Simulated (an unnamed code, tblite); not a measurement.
# The cluster Ni₃H₄: spin-state energies by level

Aim: set other spin states of the cluster Ni₃H₄ against its singlet, on many levels of theory.

Method: as each input shows; program: unnamed code, Gaussian basis.

Plan: triplet, relaxed (GFN1-xTB, GFN2-xTB, PBE0-D4/def2-TZVP, PBE-D4/def2-TZVP, r2SCAN-D4/def2-TZVP, HSE06-D4/def2-TZVP, r2SCANh-D4/def2-TZVP, B2PLYP/def2-TZVP, revPBE-D4/def2-TZVP, B3LYP-D4/def2-TZVP, HF/STO-3G, RPA/def2-TZVP); quintet, relaxed (GFN1-xTB, GFN2-xTB, PBE0-D4/def2-TZVP, PBE-D4/def2-TZVP, r2SCAN-D4/def2-TZVP, HSE06-D4/def2-TZVP, r2SCANh-D4/def2-TZVP, B2PLYP/def2-TZVP, revPBE-D4/def2-TZVP, B3LYP-D4/def2-TZVP, HF/STO-3G, RPA/def2-TZVP); broken-symmetry singlet, at the geometry of the singlet (PBE0-D4/def2-TZVP, PBE-D4/def2-TZVP, r2SCAN-D4/def2-TZVP); the singlet's energies come from earlier runs.

5 further runs of the same task are left out: 4 that didn't finish, 1 set aside as unsound or not needed. Runs told in other sessions of the task aren't counted.

## Step 1: The geometry

The geometry is that of the singlet, from an earlier relaxation (r2SCAN-D4/def2-SVP). At that level it is the lowest of the isomers that a small search found.

7 atoms, charge 0, spin multiplicity 1.

Atoms are counted from 1 here; the program's logs count them from 0.

Bond lengths: Ni1–Ni2 2.300 Å, Ni1–Ni3 2.148 Å, Ni1–H4 1.687 Å, Ni1–H5 1.666 Å, Ni1–H7 1.591 Å, Ni2–Ni3 2.300 Å, Ni2–H5 1.590 Å, Ni2–H6 1.630 Å, Ni2–H7 1.629 Å, Ni3–H4 1.687 Å, Ni3–H5 1.670 Å, Ni3–H6 1.591 Å. Angles: Ni2–Ni1–Ni3 62.2°, Ni2–Ni1–H4 112.6°, Ni2–Ni1–H5 43.7°, Ni2–Ni1–H7 45.1°, Ni3–Ni1–H4 50.5°, Ni3–Ni1–H5 50.0°, Ni3–Ni1–H7 102.6°, H4–Ni1–H5 87.3°, H4–Ni1–H7 147.9°, H5–Ni1–H7 84.8°, Ni1–Ni2–Ni3 55.7°, Ni1–Ni2–H5 46.4°, Ni1–Ni2–H6 95.3°, Ni1–Ni2–H7 43.8°, Ni3–Ni2–H5 46.6°, Ni3–Ni2–H6 43.7°, Ni3–Ni2–H7 95.3°, H5–Ni2–H6 86.2° and more.

No spin-orbit coupling is included.

## Step 2: Relaxing the triplet

Input file in.yaml:

```yaml
crystal:
  periodic: [false, false, false]
  atoms:
    - {symbol: Ni, position_ang: [0.083783, 0.275429, -1.213134]}
    - {symbol: Ni, position_ang: [1.080995, -0.580901, 0.673765]}
    - {symbol: Ni, position_ang: [-1.072416, 0.222980, 0.595816]}
    - {symbol: H, position_ang: [-1.508853, 0.762246, -0.941717]}
    - {symbol: H, position_ang: [-0.206921, -0.986182, -0.165015]}
    - {symbol: H, position_ang: [0.045654, 0.116003, 1.722136]}
    - {symbol: H, position_ang: [1.577758, 0.190436, -0.671851]}
basis:
  gaussian: {orbitals: def2-SVP}
magnetization: {spin_polarized: true, initial_magnetization: 2}
hamiltonian: {xc: r2scan, dispersion: d4}
scf: {lower_state_search: "off"}
output: {orbitals: {seedname: orbitals}}
relax: {f_tol: 0.02, max_steps: 100}
```

Run with:

```console
$ dft run in.yaml --threads 4 --pin off --events-out ev --progress --plain --max-ram 3916MiB
```

Standard output, shortened:

```text
Functional definition: r2SCAN
  name "r2SCAN"
  cite "Furness, Kaplan, Ning, Perdew & Sun, J. Phys. Chem. Lett. 11, 8208 (2020) doi:10.1021/acs.jpclett.0c02405"
  cite "Furness, Kaplan, Ning, Perdew & Sun, J. Phys. Chem. Lett. 11, 9248 (2020) doi:10.1021/acs.jpclett.0c03077"
  parent r2scan
[...]
1408 factors; their error is unknown
[...]
mean field -123177.33077325 eV, -4526.6834133232 hartree, gradient 1.9e-6 eV, S^2 2.445173; 0 other end points of the search recorded, 0 dependent functions left out
[...]
reference -123177.33080364 eV, -4526.6834144402 hartree; 45, 43 occupied and 68, 70 virtual orbitals, 1408 factors
[...]
Atom 1 at     1.063869    -0.509563     0.670417 Å, force    -0.002618    -0.004061     0.000689 eV/Å
Atom 2 at    -1.071697     0.232554     0.648697 Å, force    -0.017563     0.010603     0.003550 eV/Å
Atom 3 at    -1.472862     0.778608    -0.950954 Å, force     0.001225    -0.004164     0.003357 eV/Å
Atom 4 at    -0.216846    -1.060417    -0.268247 Å, force     0.009172    -0.005045     0.002626 eV/Å
Atom 5 at    -0.005696     0.126471     1.875862 Å, force     0.003651    -0.002563     0.001882 eV/Å
Atom 6 at     1.638737     0.183183    -0.756425 Å, force     0.005728    -0.001148    -0.003415 eV/Å
Dipole moment:     0.058601    -0.155240     0.095374 e Å
Checks for a lower state left out: stability, starts, cluster_reference, orbital_swaps, neighbouring_geometries, increment
```

Wall time 51 s (4 threads of Arm Neoverse V2, shared host).

Along the way: (the energy doesn't fall at every step)

| step | energy from step 1 (eV) | largest force component (eV/Å) |
| --- | --- | --- |
| 1 | 0.0000 | 0.6400 |
| 2 | -0.0749 | 0.3499 |
| 3 | -0.0450 | 0.5914 |
| 4 | -0.1223 | 0.0548 |
| 5 | -0.1230 | 0.0209 |
| 6 | -0.1231 | 0.0535 |
| 7 | -0.1234 | 0.0176 |

Close pairs (by a distance rule), those that changed most:

| bond | before (Å) | after (Å) | change (Å) |
| --- | --- | --- | --- |
| Ni3–H5 | 1.670 | 1.801 | +0.131 |
| Ni2–H6 | 1.630 | 1.733 | +0.103 |
| Ni2–H5 | 1.590 | 1.681 | +0.091 |
| Ni2–H7 | 1.629 | 1.687 | +0.058 |
| Ni1–H7 | 1.591 | 1.642 | +0.051 |
| Ni3–H4 | 1.687 | 1.737 | +0.050 |
| Ni1–H4 | 1.687 | 1.648 | -0.039 |
| Ni1–Ni3 | 2.148 | 2.187 | +0.039 |

## Step 3: Triplet, first pass, PBE0-D4/def2-SVP

start.molden holds the orbitals of an earlier run on this state, given as this run's starting guess.

Input file in.yaml:

```yaml
crystal:
  periodic: [false, false, false]
  atoms:
    - {symbol: Ni, position_ang: [0.064496, 0.249174, -1.219351]}
    - {symbol: Ni, position_ang: [1.063869, -0.509563, 0.670417]}
    - {symbol: Ni, position_ang: [-1.071697, 0.232554, 0.648697]}
    - {symbol: H, position_ang: [-1.472862, 0.778608, -0.950954]}
    - {symbol: H, position_ang: [-0.216846, -1.060417, -0.268247]}
    - {symbol: H, position_ang: [-0.005696, 0.126471, 1.875862]}
    - {symbol: H, position_ang: [1.638737, 0.183183, -0.756425]}
basis:
  gaussian: {orbitals: def2-SVP, initial_orbitals: start.molden}
magnetization: {spin_polarized: true, initial_magnetization: 2}
hamiltonian: {xc: pbe0, dispersion: d4}
output: {orbitals: {seedname: orbitals}}
```

Launched as before.

Standard output, shortened:

```text
Functional definition: PBE0
  name "PBE0"
  cite "Adamo & Barone, J. Chem. Phys. 110, 6158 (1999) doi:10.1063/1.478522"
  cite "Perdew, Burke & Ernzerhof, Phys. Rev. Lett. 77, 3865 (1996) doi:10.1103/PhysRevLett.77.3865"
  parent pbe
[...]
1215 factors; integrals over basis functions are off by at most 1.2e-3 eV
[...]
mean field -123158.00320838 eV, -4525.9731384149 hartree, gradient 3.4e-6 eV, S^2 2.967753; 20 other end points of the search recorded, 0 dependent functions left out
reference -123158.00324758 eV, -4525.9731398555 hartree; 45, 43 occupied and 68, 70 virtual orbitals, 1215 factors
Total energy: -123158.16286338 eV, -4525.9790056280 hartree
```

Run time: 2.4 min. Hardware: 4 threads of Arm Neoverse V2, shared host; peak memory 0.65 GiB.

Report: HOMO -4.77 eV, LUMO -2.33 eV (over both spins); ⟨S²⟩ 2.968 (pure: 2.00); the next solution that the search met lies 0.206 eV higher. Doubts: spin contamination.

## Step 4: Triplet, GFN1-xTB

Tight binding, by tblite at 300 K electronic temperature and without a spin-polarisation term:

```python
tblite.interface.Calculator('GFN1-xTB', numbers, positions, charge=0, uhf=2).singlepoint()
```

Energy -388.5682 eV.

## Step 5: Triplet, GFN2-xTB

Tight binding, by tblite at 300 K electronic temperature and without a spin-polarisation term:

```python
tblite.interface.Calculator('GFN2-xTB', numbers, positions, charge=0, uhf=2).singlepoint()
```

Energy -445.7642 eV.

## Step 6: Triplet, PBE0-D4/def2-TZVP

in.yaml, as its differences from that of step 3:

```diff
@@ -11,5 +11,6 @@
 basis:
-  gaussian: {orbitals: def2-SVP, initial_orbitals: start.molden}
+  gaussian: {orbitals: def2-TZVP, initial_orbitals: start.molden}
 magnetization: {spin_polarized: true, initial_magnetization: 2}
 hamiltonian: {xc: pbe0, dispersion: d4}
+scf: {omitted_lower_state_checks: [starts]}
 output: {orbitals: {seedname: orbitals}}
```

The command is unchanged.

Standard output, shortened:

```text
Functional definition: PBE0
  name "PBE0"
  cite "Adamo & Barone, J. Chem. Phys. 110, 6158 (1999) doi:10.1063/1.478522"
  cite "Perdew, Burke & Ernzerhof, Phys. Rev. Lett. 77, 3865 (1996) doi:10.1103/PhysRevLett.77.3865"
  parent pbe
[...]
1512 factors; integrals over basis functions are off by at most 9.3e-4 eV
[...]
mean field -123176.08044520 eV, -4526.6374646151 hartree, gradient 1.2e-5 eV, S^2 2.941641; 0 other end points of the search recorded, 0 dependent functions left out
reference -123176.08048098 eV, -4526.6374659299 hartree; 45, 43 occupied and 114, 116 virtual orbitals, 1512 factors
Total energy: -123176.24009678 eV, -4526.6433317023 hartree
Checks for a lower state left out: starts
```

It took 11 s on 4 threads of Arm Neoverse V2, shared host; peak memory 0.66 GiB.

From the report: HOMO -5.52 eV, LUMO -2.93 eV (over both spins); ⟨S²⟩ 2.942 (pure: 2.00). Doubts: spin contamination.

## Step 7: Triplet, PBE-D4/def2-TZVP

in.yaml, as its differences from that of step 6:

```diff
@@ -13,3 +13,3 @@
 magnetization: {spin_polarized: true, initial_magnetization: 2}
-hamiltonian: {xc: pbe0, dispersion: d4}
+hamiltonian: {xc: pbe, dispersion: d4}
 scf: {omitted_lower_state_checks: [starts]}
```

The command is unchanged.

Standard output, shortened:

```text
Functional definition: PBE
  name "PBE"
  cite "Perdew, Burke & Ernzerhof, Phys. Rev. Lett. 77, 3865 (1996) doi:10.1103/PhysRevLett.77.3865"
  parent pbe
[...]
1517 factors; their error is unknown
[...]
mean field -123178.14268785 eV, -4526.7132506346 hartree, gradient 2.3e-6 eV, S^2 2.012484; 0 other end points of the search recorded, 0 dependent functions left out
reference -123178.14273455 eV, -4526.7132523508 hartree; 45, 43 occupied and 114, 116 virtual orbitals, 1517 factors
Total energy: -123178.33394956 eV, -4526.7202793728 hartree
Checks for a lower state left out: starts
```

It took 12 s on 4 threads of Arm Neoverse V2, shared host.

From the report: HOMO -4.51 eV, LUMO -4.13 eV (over both spins); ⟨S²⟩ 2.012 (pure: 2.00).

## Step 8: Triplet, r2SCAN-D4/def2-TZVP

in.yaml, as its differences from that of step 7:

```diff
@@ -13,3 +13,3 @@
 magnetization: {spin_polarized: true, initial_magnetization: 2}
-hamiltonian: {xc: pbe, dispersion: d4}
+hamiltonian: {xc: r2scan, dispersion: d4}
 scf: {omitted_lower_state_checks: [starts]}
```

The command is unchanged.

Standard output, shortened:

```text
Functional definition: r2SCAN
  name "r2SCAN"
  cite "Furness, Kaplan, Ning, Perdew & Sun, J. Phys. Chem. Lett. 11, 8208 (2020) doi:10.1021/acs.jpclett.0c02405"
  cite "Furness, Kaplan, Ning, Perdew & Sun, J. Phys. Chem. Lett. 11, 9248 (2020) doi:10.1021/acs.jpclett.0c03077"
  parent r2scan
[...]
1517 factors; their error is unknown
[...]
mean field -123195.69236685 eV, -4527.3581894424 hartree, gradient 9.1e-6 eV, S^2 2.758891; 0 other end points of the search recorded, 0 dependent functions left out
reference -123195.69238707 eV, -4527.3581901854 hartree; 45, 43 occupied and 114, 116 virtual orbitals, 1517 factors
Total energy: -123195.73127979 eV, -4527.3596194666 hartree
Checks for a lower state left out: starts
```

Wall time 31 s (4 threads of Arm Neoverse V2, shared host); peak memory 0.59 GiB.

From the report: HOMO -4.11 eV, LUMO -4.02 eV (over both spins); ⟨S²⟩ 2.759 (pure: 2.00). Doubts: spin contamination.

## Step 9: Triplet, HSE06-D4/def2-TZVP

in.yaml, as its differences from that of step 8:

```diff
@@ -13,3 +13,3 @@
 magnetization: {spin_polarized: true, initial_magnetization: 2}
-hamiltonian: {xc: r2scan, dispersion: d4}
+hamiltonian: {xc: hse06, dispersion: d4}
 scf: {omitted_lower_state_checks: [starts]}
```

The command is unchanged.

Standard output, shortened:

```text
Functional definition: HSE06
  name "HSE06"
  cite "Heyd, Scuseria & Ernzerhof, J. Chem. Phys. 118, 8207 (2003) doi:10.1063/1.1564060"
  cite "Krukau, Vydrov, Izmaylov & Scuseria, J. Chem. Phys. 125, 224106 (2006) doi:10.1063/1.2404663"
  cite "Heyd & Scuseria, J. Chem. Phys. 120, 7274 (2004) doi:10.1063/1.1668634"
  cite "Ernzerhof & Perdew, J. Chem. Phys. 109, 3313 (1998) doi:10.1063/1.476928"
[...]
1512 factors; integrals over basis functions are off by at most 9.3e-4 eV
74 factors; integrals over basis functions are off by at most 9.3e-7 eV
[...]
mean field -123175.69547063 eV, -4526.6233170607 hartree, gradient 7.0e-6 eV, S^2 2.939754; 0 other end points of the search recorded, 0 dependent functions left out
reference -123175.69551831 eV, -4526.6233188126 hartree; 45, 43 occupied and 114, 116 virtual orbitals, 1512 factors
Total energy: -123175.84651991 eV, -4526.6288680191 hartree
Checks for a lower state left out: starts
```

It took 11 s on 4 threads of Arm Neoverse V2, shared host; peak memory 0.69 GiB.

HOMO -5.11 eV, LUMO -3.31 eV (over both spins); ⟨S²⟩ 2.940 (pure: 2.00). Doubts: spin contamination.

## Step 10: Triplet, r2SCANh-D4/def2-TZVP

in.yaml, as its differences from that of step 9:

```diff
@@ -13,3 +13,3 @@
 magnetization: {spin_polarized: true, initial_magnetization: 2}
-hamiltonian: {xc: hse06, dispersion: d4}
+hamiltonian: {xc: {name: r2SCANh}, dispersion: d4}
 scf: {omitted_lower_state_checks: [starts]}
```

Launched as before.

Standard output, shortened:

```text
Functional definition: r2SCANh
  name "r2SCANh"
  cite "Bursch, Neugebauer, Ehlert & Grimme, J. Chem. Phys. 156, 134105 (2022) doi:10.1063/5.0086040"
  cite "Furness, Kaplan, Ning, Perdew & Sun, J. Phys. Chem. Lett. 11, 8208 (2020) doi:10.1021/acs.jpclett.0c02405"
  cite "Furness, Kaplan, Ning, Perdew & Sun, J. Phys. Chem. Lett. 11, 9248 (2020) doi:10.1021/acs.jpclett.0c03077"
  parent r2scan
[...]
1512 factors; integrals over basis functions are off by at most 9.3e-4 eV
[...]
mean field -123193.47396873 eV, -4527.2766648151 hartree, gradient 7.2e-6 eV, S^2 2.907296; 0 other end points of the search recorded, 0 dependent functions left out
reference -123193.47398701 eV, -4527.2766654868 hartree; 45, 43 occupied and 114, 116 virtual orbitals, 1512 factors
Total energy: -123193.51681679 eV, -4527.2782394524 hartree
Checks for a lower state left out: starts
```

It took 19 s on 4 threads of Arm Neoverse V2, shared host; peak memory 0.75 GiB.

Report: HOMO -4.62 eV, LUMO -3.37 eV (over both spins); ⟨S²⟩ 2.907 (pure: 2.00). Doubts: spin contamination.

## Step 11: Triplet, B2PLYP/def2-TZVP

in.yaml, as its differences from that of step 10:

```diff
@@ -13,4 +13,3 @@
 magnetization: {spin_polarized: true, initial_magnetization: 2}
-hamiltonian: {xc: {name: r2SCANh}, dispersion: d4}
+hamiltonian: {xc: {name: B2PLYP}}
 scf: {omitted_lower_state_checks: [starts]}
-output: {orbitals: {seedname: orbitals}}
```

The command is unchanged.

Standard output, shortened:

```text
Functional definition: B2PLYP
  name "B2PLYP"
  cite "Grimme, J. Chem. Phys. 124, 034108 (2006) doi:10.1063/1.2148954"
  cite "Becke, Phys. Rev. A 38, 3098 (1988) doi:10.1103/PhysRevA.38.3098"
  cite "Lee, Yang & Parr, Phys. Rev. B 37, 785 (1988) doi:10.1103/PhysRevB.37.785"
[...]
1512 factors; integrals over basis functions are off by at most 9.3e-4 eV
[...]
mean field -123159.31031192 eV, -4526.0211735842 hartree, gradient 3.4e-6 eV, S^2 3.015275; 0 other end points of the search recorded, 0 dependent functions left out
15 core orbitals not correlated: weight in the atoms' cores, before any rotation towards them, 1.000 or more for the frozen orbitals, at most 0.000 for the correlated occupied ones
reference -123159.31047017 eV, -4526.0211793997 hartree; 30, 28 occupied and 114, 116 virtual orbitals, 1512 factors
second order -66.65922548 eV of doubles, -0.00000000 eV of singles
Total energy: -123177.30846105 eV, -4526.6825933650 hartree
Checks for a lower state left out: starts
```

Wall time 27 s (4 threads of Arm Neoverse V2, shared host); peak memory 0.76 GiB.

From the report: ⟨S²⟩ 3.015 (pure: 2.00). Doubts: spin contamination.

## Step 12: Triplet, revPBE-D4/def2-TZVP

in.yaml, as its differences from that of step 11:

```diff
@@ -13,3 +13,4 @@
 magnetization: {spin_polarized: true, initial_magnetization: 2}
-hamiltonian: {xc: {name: B2PLYP}}
+hamiltonian: {xc: {name: revPBE}, dispersion: d4}
 scf: {omitted_lower_state_checks: [starts]}
+output: {orbitals: {seedname: orbitals}}
```

Same command.

Standard output, shortened:

```text
Functional definition: revPBE
  name "revPBE"
  cite "Zhang & Yang, Phys. Rev. Lett. 80, 890 (1998) doi:10.1103/PhysRevLett.80.890"
  cite "Perdew, Burke & Ernzerhof, Phys. Rev. Lett. 77, 3865 (1996) doi:10.1103/PhysRevLett.77.3865"
[...]
1517 factors; their error is unknown
[...]
mean field -123189.62261334 eV, -4527.1351301151 hartree, gradient 7.4e-6 eV, S^2 2.014554; 0 other end points of the search recorded, 0 dependent functions left out
reference -123189.62267130 eV, -4527.1351322450 hartree; 45, 43 occupied and 114, 116 virtual orbitals, 1517 factors
Total energy: -123190.14121021 eV, -4527.1541881983 hartree
Checks for a lower state left out: starts
```

It took 13 s on 4 threads of Arm Neoverse V2, shared host.

Report: HOMO -4.42 eV, LUMO -3.99 eV (over both spins); ⟨S²⟩ 2.015 (pure: 2.00).

## Step 13: Triplet, B3LYP-D4/def2-TZVP

in.yaml, as its differences from that of step 12:

```diff
@@ -13,3 +13,3 @@
 magnetization: {spin_polarized: true, initial_magnetization: 2}
-hamiltonian: {xc: {name: revPBE}, dispersion: d4}
+hamiltonian: {xc: {name: B3LYP}, dispersion: d4}
 scf: {omitted_lower_state_checks: [starts]}
```

Launched as before.

Standard output, shortened:

```text
Functional definition: B3LYP
  name "B3LYP"
  cite "Stephens, Devlin, Chabalowski & Frisch, J. Phys. Chem. 98, 11623 (1994) doi:10.1021/j100096a001"
  cite "Becke, Phys. Rev. A 38, 3098 (1988) doi:10.1103/PhysRevA.38.3098"
  cite "Lee, Yang & Parr, Phys. Rev. B 37, 785 (1988) doi:10.1103/PhysRevB.37.785"
  cite "Vosko, Wilk & Nusair, Can. J. Phys. 58, 1200 (1980) doi:10.1139/p80-159"
[...]
1512 factors; integrals over basis functions are off by at most 9.3e-4 eV
[...]
mean field -123199.60856855 eV, -4527.5021072001 hartree, gradient 1.1e-5 eV, S^2 2.887199; 0 other end points of the search recorded, 0 dependent functions left out
reference -123199.60881829 eV, -4527.5021163779 hartree; 45, 43 occupied and 114, 116 virtual orbitals, 1512 factors
Total energy: -123199.92530892 eV, -4527.5137471940 hartree
Checks for a lower state left out: starts
```

Wall time 11 s (4 threads of Arm Neoverse V2, shared host); peak memory 0.66 GiB.

Report: HOMO -5.31 eV, LUMO -3.38 eV (over both spins); ⟨S²⟩ 2.887 (pure: 2.00). Doubts: spin contamination.

## Step 14: Triplet, HF/STO-3G

in.yaml, as its differences from that of step 13:

```diff
@@ -11,5 +11,5 @@
 basis:
-  gaussian: {orbitals: def2-TZVP, initial_orbitals: start.molden}
+  gaussian: {orbitals: STO-3G}
 magnetization: {spin_polarized: true, initial_magnetization: 2}
-hamiltonian: {xc: {name: B3LYP}, dispersion: d4}
+hamiltonian: {xc: hf}
 scf: {omitted_lower_state_checks: [starts]}
```

Launched as before.

Standard output, shortened:

```text
Functional definition: HF
  name "HF"
  cite "Fock, Z. Phys. 61, 126 (1930) doi:10.1007/BF01340294"
  parent pbe
[...]
524 factors; integrals over basis functions are off by at most 1.7e-3 eV
[...]
mean field -121708.74727619 eV, -4472.7139652480 hartree, gradient 8.3e-6 eV, S^2 7.185636; 0 other end points of the search recorded, 0 dependent functions left out
reference -121708.74727619 eV, -4472.7139652480 hartree; 45, 43 occupied and 13, 15 virtual orbitals, 524 factors
Total energy: -121708.74727619 eV, -4472.7139652480 hartree
Checks for a lower state left out: starts
```

It took 2.2 s on 4 threads of Arm Neoverse V2, shared host.

Report: HOMO -4.55 eV, LUMO 1.20 eV (over both spins); ⟨S²⟩ 7.186 (pure: 2.00). Doubts: spin contamination.

## Step 15: Triplet, RPA/def2-TZVP

in.yaml, as its differences from that of step 14:

```diff
@@ -11,6 +11,6 @@
 basis:
-  gaussian: {orbitals: STO-3G}
+  gaussian: {orbitals: def2-TZVP, initial_orbitals: start.molden}
 magnetization: {spin_polarized: true, initial_magnetization: 2}
-hamiltonian: {xc: hf}
+hamiltonian: {xc: pbe}
+correlation: {method: rpa}
 scf: {omitted_lower_state_checks: [starts]}
-output: {orbitals: {seedname: orbitals}}
```

Same command.

Standard output, shortened:

```text
Functional definition: PBE
  name "PBE"
  cite "Perdew, Burke & Ernzerhof, Phys. Rev. Lett. 77, 3865 (1996) doi:10.1103/PhysRevLett.77.3865"
  parent pbe
[...]
1512 factors; integrals over basis functions are off by at most 9.3e-4 eV
[...]
mean field -123178.14266282 eV, -4526.7132497147 hartree, gradient 2.8e-6 eV, S^2 2.012484; 0 other end points of the search recorded, 0 dependent functions left out
15 core orbitals not correlated: weight in the atoms' cores, before any rotation towards them, 1.000 or more for the frozen orbitals, at most 0.000 for the correlated occupied ones
reference -123053.76806020 eV, -4522.1425673725 hartree; 30, 28 occupied and 114, 116 virtual orbitals, 1512 factors
Total energy: -123134.64247726 eV, -4525.1146473811 hartree
Checks for a lower state left out: starts
```

It took 12 s on 4 threads of Arm Neoverse V2, shared host.

From the report: ⟨S²⟩ 2.012 (pure: 2.00).

## Step 16: Fields of the triplet

Orbitals, density, ELF and potential are computed afterwards from the orbital file.

Frontier orbitals at PBE0-D4/def2-TZVP (alpha spin), with the share of their density that lies nearest to each atom:

| orbital | energy (eV) | lies on |
| --- | --- | --- |
| HOMO-1 | -5.85 | Ni2 79 % |
| HOMO | -5.52 | Ni2 76 %; H6, H7 about 7 % each |
| LUMO | -1.15 | Ni3 34 %; Ni1 26 %; H4 16 % |

ELF in a plane through or near 5 of the atoms.

Ten even steps from '0' (0.00) to '9' (1.00):
```
0000000000000000000000000000
0000000000000000000000000000
0000000000001133210000000000
0000000000013588873100000000
0000000000013699996310000000
0000000000112599995310000000
0000000111332289962210000000
0000111124756245311110000000
0001343213427411356310000000
0003788641353212566410000000
0015999999311111233211000000
0015999998136631233322100000
0003799974155641699976310000
0000367532256732799998410000
0000013211122212699998200000
0000000111100012479874000000
0000000000000001245320000000
0000000000000000000000000000
0000000000000000000000000000
0000000000000000000000000000
```
The map spans 8.9 Å across and 8.5 Å up, centred on the molecule. Atoms in the plane (x, y in Å): Ni1 (-0.9, 0.9), Ni2 (1.3, 0.3), Ni3 (-0.3, -1.2), H4 (-1.9, -0.4), H6 (1.3, -1.3).

On the surface of density 0.002 e/bohr³ the electrostatic potential runs from -0.64 to 2.04 V.

The spin density lies nearest to Ni1, Ni3 about 34 % each; Ni2 23 % (beta excess).

(Part 1 of 3 ends here.)
